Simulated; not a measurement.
**CaWO4: one candidate structure**

Aim: relax CaWO4 from this start, structure reported for this formula (I4_1/a, No. 88), and see where it ends.

Method: DFT PBE, scalar-relativistic, plane waves, PAW.

### 1 Starting point

The structure is tetragonal, space group I4_1/a (No. 88). The conventional cell has a = 5.243 Å, b = 5.243 Å, c = 11.374 Å, α = 90.00°, β = 90.00°, γ = 90.00°. Ca (site symmetry -4) is surrounded by 8 O at 2.44 to 2.48 Å. W (site symmetry -4) has 4 O at 1.78 Å in its first shell of neighbours. O (site symmetry 1) is surrounded by 1 W at 1.78 Å and 2 Ca at 2.44 to 2.48 Å.

Coordinates:

```cif
data_structure
_symmetry_space_group_name_H-M 'P 1'
_symmetry_Int_Tables_number 1
_cell_length_a 6.7885
_cell_length_b 6.7885
_cell_length_c 6.7885
_cell_angle_alpha 134.569
_cell_angle_beta 134.569
_cell_angle_gamma 66.201
_cell_volume 156.32
loop_
_atom_site_label
_atom_site_type_symbol
_atom_site_fract_x
_atom_site_fract_y
_atom_site_fract_z
_atom_site_occupancy
Ca1 Ca 0.25000 0.75000 0.50000 1
Ca2 Ca 0.50000 0.50000 0.00000 1
W1 W 0.75000 0.25000 0.50000 1
W2 W 0.00000 0.00000 0.00000 1
O1 O 0.59420 0.48630 0.40930 1
O2 O 0.23630 0.32700 0.39210 1
O3 O 0.07700 0.18490 0.59070 1
O4 O 0.93490 0.84420 0.60790 1
O5 O 0.15580 0.76370 0.09070 1
O6 O 0.51370 0.92300 0.10790 1
O7 O 0.67300 0.06510 0.90930 1
O8 O 0.81510 0.40580 0.89210 1
```

### 2 Quick check of gap, pressure and forces

The input, input.yaml:

```yaml
crystal:
  lattice:
    - [-2.62145, 2.62145, 5.68685]
    - [2.62145, -2.62145, 5.68685]
    - [2.62145, 2.62145, -5.68685]
  atoms:
    - { symbol: Ca, position: [0.25, 0.75, 0.5] }
    - { symbol: Ca, position: [0.5, 0.5, 0.0] }
    - { symbol: W, position: [0.75, 0.25, 0.5] }
    - { symbol: W, position: [0.0, 0.0, 0.0] }
    - { symbol: O, position: [0.5942, 0.4863, 0.4093] }
    - { symbol: O, position: [0.2363, 0.327, 0.3921] }
    - { symbol: O, position: [0.077, 0.1849, 0.5907] }
    - { symbol: O, position: [0.9349, 0.8442, 0.6079] }
    - { symbol: O, position: [0.1558, 0.7637, 0.0907] }
    - { symbol: O, position: [0.5137, 0.923, 0.1079] }
    - { symbol: O, position: [0.673, 0.0651, 0.9093] }
    - { symbol: O, position: [0.8151, 0.4058, 0.8921] }
basis:
  ecutwfc: 420
kpoints:
  mp_grid: { grid: [6, 6, 6] }
hamiltonian:
  xc: pbe
scf:
  occupations: { method: gaussian, width: 0.1 }
  lower_state_search: "off"
output:
  forces: true
  stress: true
  eigenvalues: true
```

The run is started by

```sh
$ dft run input.yaml --threads 1 --pin off --max-ram 2560MiB --backend cpu --events-out ev --progress --plain --runs-dir out
```

Standard output:

```text
Warning: RAYON_NUM_THREADS=1 ignored (pool sized by the plan → 1); use --threads N
Engine: dft, aarch64-unknown-linux-gnu
Pseudopotentials: kind: paw
Pseudopotential: Ca, paw, valence charge 10, recommended cutoff 420 eV (normal), Ca.paw
Pseudopotential: W, paw, valence charge 14, recommended cutoff 420 eV (normal), W.paw
Pseudopotential: O, paw, valence charge 6, recommended cutoff 420 eV (normal), O.paw
Functional definition: PBE
  parameter kappa = 0.804
  parameter beta = 0.06672455060314922
  exchange = pbe_x(kappa = kappa, mu = beta*pi^2/3)
  correlation = pbe_c(beta = beta)
Crystal: 12 atoms, lattice volume = 156.320 Å³
Basis set: ecut = 420 eV, 3043 PW (Γ), exchange–correlation on 96×96×96 points (8 copies of the dense FFT grid, shifted against one another)
Bands: 60, of which v1, the nominal top of the filled ones, is band 48 counted from 1 (47 counted from 0)
Symmetry: 8 space group operations
Space group: I41/a (ITA 88), of the structure as read, at distance tolerance 5.4e-5 Å
k-points: 36 of 216
Non-local potential: Ca, projectors of the file, l = 0: 3, l = 1: 2, l = 2: 2
Non-local potential: W, projectors of the file, l = 0: 3, l = 1: 2, l = 2: 2, l = 3: 1
Non-local potential: O, projectors of the file, l = 0: 2, l = 1: 2, l = 2: 1
PAW form: soft (Blöchl's): semilocal exchange-correlation on the pseudo side does not see the compensation charge
PAW one-centre angular grid: Ca, 110 points (default); XC on 64 Gauss nodes
PAW one-centre angular grid: W, 590 points (default); XC on 64 Gauss nodes
PAW one-centre angular grid: O, 110 points (default); XC on 64 Gauss nodes
Initial density: superposition of atomic densities (neutral atoms: chi_scale 0, normalization atom), corrected by the library's trained network
Initial wavefunctions: pseudopotential atomic-orbital guess
Functional: x = pbe(κ = 0.804, μ = 0.2195149727645171), c = pbe(β = 0.06672455060314922)
SCF iter   1: F=—  HF=-28954.939001 eV  |F-HF|=—  |Δ(HF+E_count)|=         —  Δρ=1.18e-3  dr2=9.88e-4  ethr=1.77e-3  ⟨swp⟩=9.1  Hψ=10133  notcnv=0
preconditioner: auto → Resta (q_TF=auto, 2.515 Å⁻¹)  ε∞=4.4  [insulator: Δε(μ)=4.290 eV  Ē_g=14.067 eV  σ=0.100 eV  W_gap=1.00  n_scr=36 (ndim 8)  ℏωp=25.9 eV  f_vac=0.040  D(μ)=0.00/eV (n_scr^D=0)  ε∞_Penn≈4.4]
SCF iter   2: F=—  HF=-28954.940339 eV  |F-HF|=—  |Δ(HF+E_count)|=   1.34e-3  Δρ=6.47e-4  dr2=1.99e-4  ethr=1.03e-6  ⟨swp⟩=2.2  Hψ=4217  notcnv=0
SCF iter   3: F=—  HF=-28954.940904 eV  |F-HF|=—  |Δ(HF+E_count)|=   5.65e-4  Δρ=2.85e-4  dr2=5.58e-5  ethr=2.08e-7  ⟨swp⟩=2.0  Hψ=2736  notcnv=0
automatic band count: iteration 3 solves 55 bands in place of 60: the levels show a gap, and the empty bands left out lie too high to hold charge; the band table lists the bands solved (type scf.n_extra_bands for more)
SCF iter   4: F=—  HF=-28954.940948 eV  |F-HF|=—  |Δ(HF+E_count)|=   4.38e-5  Δρ=5.49e-5  dr2=2.60e-6  ethr=5.82e-8  ⟨swp⟩=2.2  Hψ=3103  notcnv=0
SCF iter   5: F=—  HF=-28954.940951 eV  |F-HF|=—  |Δ(HF+E_count)|=   3.66e-6  Δρ=1.29e-5  dr2=2.22e-7  ethr=2.71e-9  ⟨swp⟩=2.1  Hψ=3148  notcnv=0
SCF iter   6: F=-28954.940952 eV  HF=-28954.940952 eV  |F-HF|=2.00e-8  |Δ(HF+E_count)|=   3.66e-7  Δρ=2.94e-6  dr2=1.57e-8  ethr=1.04e-10  ⟨swp⟩=9.1  Hψ=7894  notcnv=0
SCF 1 converged in 6 iterations: F = -28954.940952 eV  dr2 = 1.57e-8
SCF converged after 6 iterations
Free energy (F): -28954.940952 eV
Harris-Foulkes:  -28954.940952 eV  (|F-HF|=2.00e-8)
Internal energy: -28954.940952 eV  (E = F + TS)
E sigma→0 (E₀):  -28954.940952 eV
Fermi energy:    9.439888 eV
--- Per-component energies (eV) ---
  E_band       = -795.318882
  E_kinetic    = 2856.709424
  E_local      = -6429.098116  (includes V_loc(G=0)·N_el)
  E_nonlocal   = 510.393341
  E_hartree    = 2251.025148
  E_xc         = -1398.477820
  E_vxc        = -1572.161941  (∫ρ·V_xc dr)
  E_paw        = -20105.611546  (= ΣΔE_a)
  E_vpaw       = -663.228208  (= ΣTr[D̂ρ^β])
  E_aug_tail   = 0.019529  (compensation charges beyond the density's cutoff)
  E_ewald      = -6639.900912
  E_smearing   = -0.000000  (= −TS)
  E_closure    = -0.000000  (closes the sum)
  Σ components = -28954.940952   (vs F -28954.940952, Δ=0.00e0)
--- Forces (eV/Å), atoms counted from 1 ---
  atom   1  Ca     0.00000000     0.00000000     0.00000000
  atom   2  Ca    -0.00000000     0.00000000     0.00000000
  atom   3  W      0.00000000    -0.00000000     0.00000000
  atom   4  W      0.00000000     0.00000000     0.00000000
  atom   5  O      0.35307673    -0.58719930     0.42443486
  atom   6  O      0.58719930     0.35307673     0.42443486
  atom   7  O     -0.35307673     0.58719930     0.42443486
  atom   8  O     -0.58719930    -0.35307673     0.42443486
  atom   9  O     -0.35307673     0.58719930    -0.42443486
  atom  10  O     -0.58719930    -0.35307673    -0.42443486
  atom  11  O      0.35307673    -0.58719930    -0.42443486
  atom  12  O      0.58719930     0.35307673    -0.42443486
  max |Σ_I F_I| component: 3.33e-16 eV/Å
--- Stress (GPa, compression-positive) ---
        6.549198       0.000000      -0.000000
       -0.000000       6.549198       0.000000
        0.000000       0.000000       5.868561
  P = ⅓ Tr σ = 6.3223 GPa (63.223 kbar)
--- Band table (eV; the first three rows and the last of 36) ---
  k-point 0: bands = ["-66.1256", "-66.1248", "-30.6106", "-30.6093", "-30.6093", "-30.6023", "-30.6023", "-30.5824", "-30.3346", "-30.3190", "-11.6504", "-11.4979", "-11.4979", "-11.4952", "-11.4952", "-11.3321", "-10.0176", "-8.9592", "-8.8367", "-8.7122", "-8.6921", "-8.6921", "-8.5763", "-8.5763", "2.6744", "2.9805", "3.0409", "3.0409", "3.1267", "3.4352", "3.7508", "4.2479", "4.2479", "4.2824", "4.3767", "4.5973", "5.4416", "5.4416", "5.6952", "6.0199", "6.1096", "6.1096", "6.1818", "6.1818", "6.6259", "6.9573", "7.2963", "7.2963", "11.5819", "12.0434", "12.3153", "12.3209", "13.3209", "13.6321", "13.6321"]
  k-point 1: bands = ["-66.1256", "-66.1249", "-30.6116", "-30.6099", "-30.6091", "-30.6042", "-30.6000", "-30.5832", "-30.3321", "-30.3198", "-11.6536", "-11.5371", "-11.5251", "-11.5053", "-11.4716", "-11.3286", "-9.8265", "-9.0340", "-8.7983", "-8.7813", "-8.7597", "-8.6296", "-8.6206", "-8.5741", "2.7190", "2.8016", "3.0308", "3.2271", "3.3752", "3.5560", "3.7512", "4.0621", "4.1592", "4.2205", "4.3350", "4.7137", "5.2812", "5.5122", "5.6079", "5.9710", "6.1452", "6.1744", "6.2500", "6.2588", "6.7241", "6.8904", "7.0483", "7.2093", "11.6745", "12.1074", "12.2306", "12.4130", "13.4450", "13.5386", "13.8154"]
  k-point 2: bands = ["-66.1254", "-66.1250", "-30.6127", "-30.6114", "-30.6078", "-30.6062", "-30.5952", "-30.5859", "-30.3285", "-30.3227", "-11.6462", "-11.5748", "-11.5563", "-11.5081", "-11.4207", "-11.3357", "-9.4949", "-9.2421", "-8.9697", "-8.7790", "-8.7786", "-8.6563", "-8.5670", "-8.5510", "2.7657", "2.9554", "3.0102", "3.3063", "3.4257", "3.5949", "3.9217", "4.0842", "4.1461", "4.1518", "4.3205", "4.7151", "5.3891", "5.4963", "5.5276", "5.8375", "6.0854", "6.1946", "6.2647", "6.4477", "6.5339", "6.7631", "6.9122", "7.0287", "11.7667", "11.9777", "12.2560", "12.4332", "13.2170", "13.5289", "13.8701"]
  k-point 35: bands = ["-66.1252", "-66.1252", "-30.6139", "-30.6139", "-30.5978", "-30.5978", "-30.5974", "-30.5974", "-30.3259", "-30.3259", "-11.6112", "-11.6112", "-11.5454", "-11.5454", "-11.3693", "-11.3693", "-9.3976", "-9.3976", "-8.8273", "-8.8273", "-8.7713", "-8.7713", "-8.5112", "-8.5112", "2.7836", "2.7836", "3.2698", "3.2698", "3.4629", "3.4629", "3.8891", "3.8891", "3.9151", "3.9151", "4.9511", "4.9511", "5.2619", "5.2619", "5.2744", "5.2744", "5.8628", "5.8628", "6.8100", "6.8100", "6.8916", "6.8916", "7.2363", "7.2363", "11.7516", "11.7516", "12.0643", "12.0643", "13.4177", "13.4177", "14.4207"]
```

It took 15 s on 1 thread of Arm Neoverse V2, shared host; peak memory 0.57 GiB.

The probe gives pressure 6.3 GPa, largest force 0.81 eV/Å, gap on this mesh 4.29 eV. 

(Part 1 of 4 ends here.)
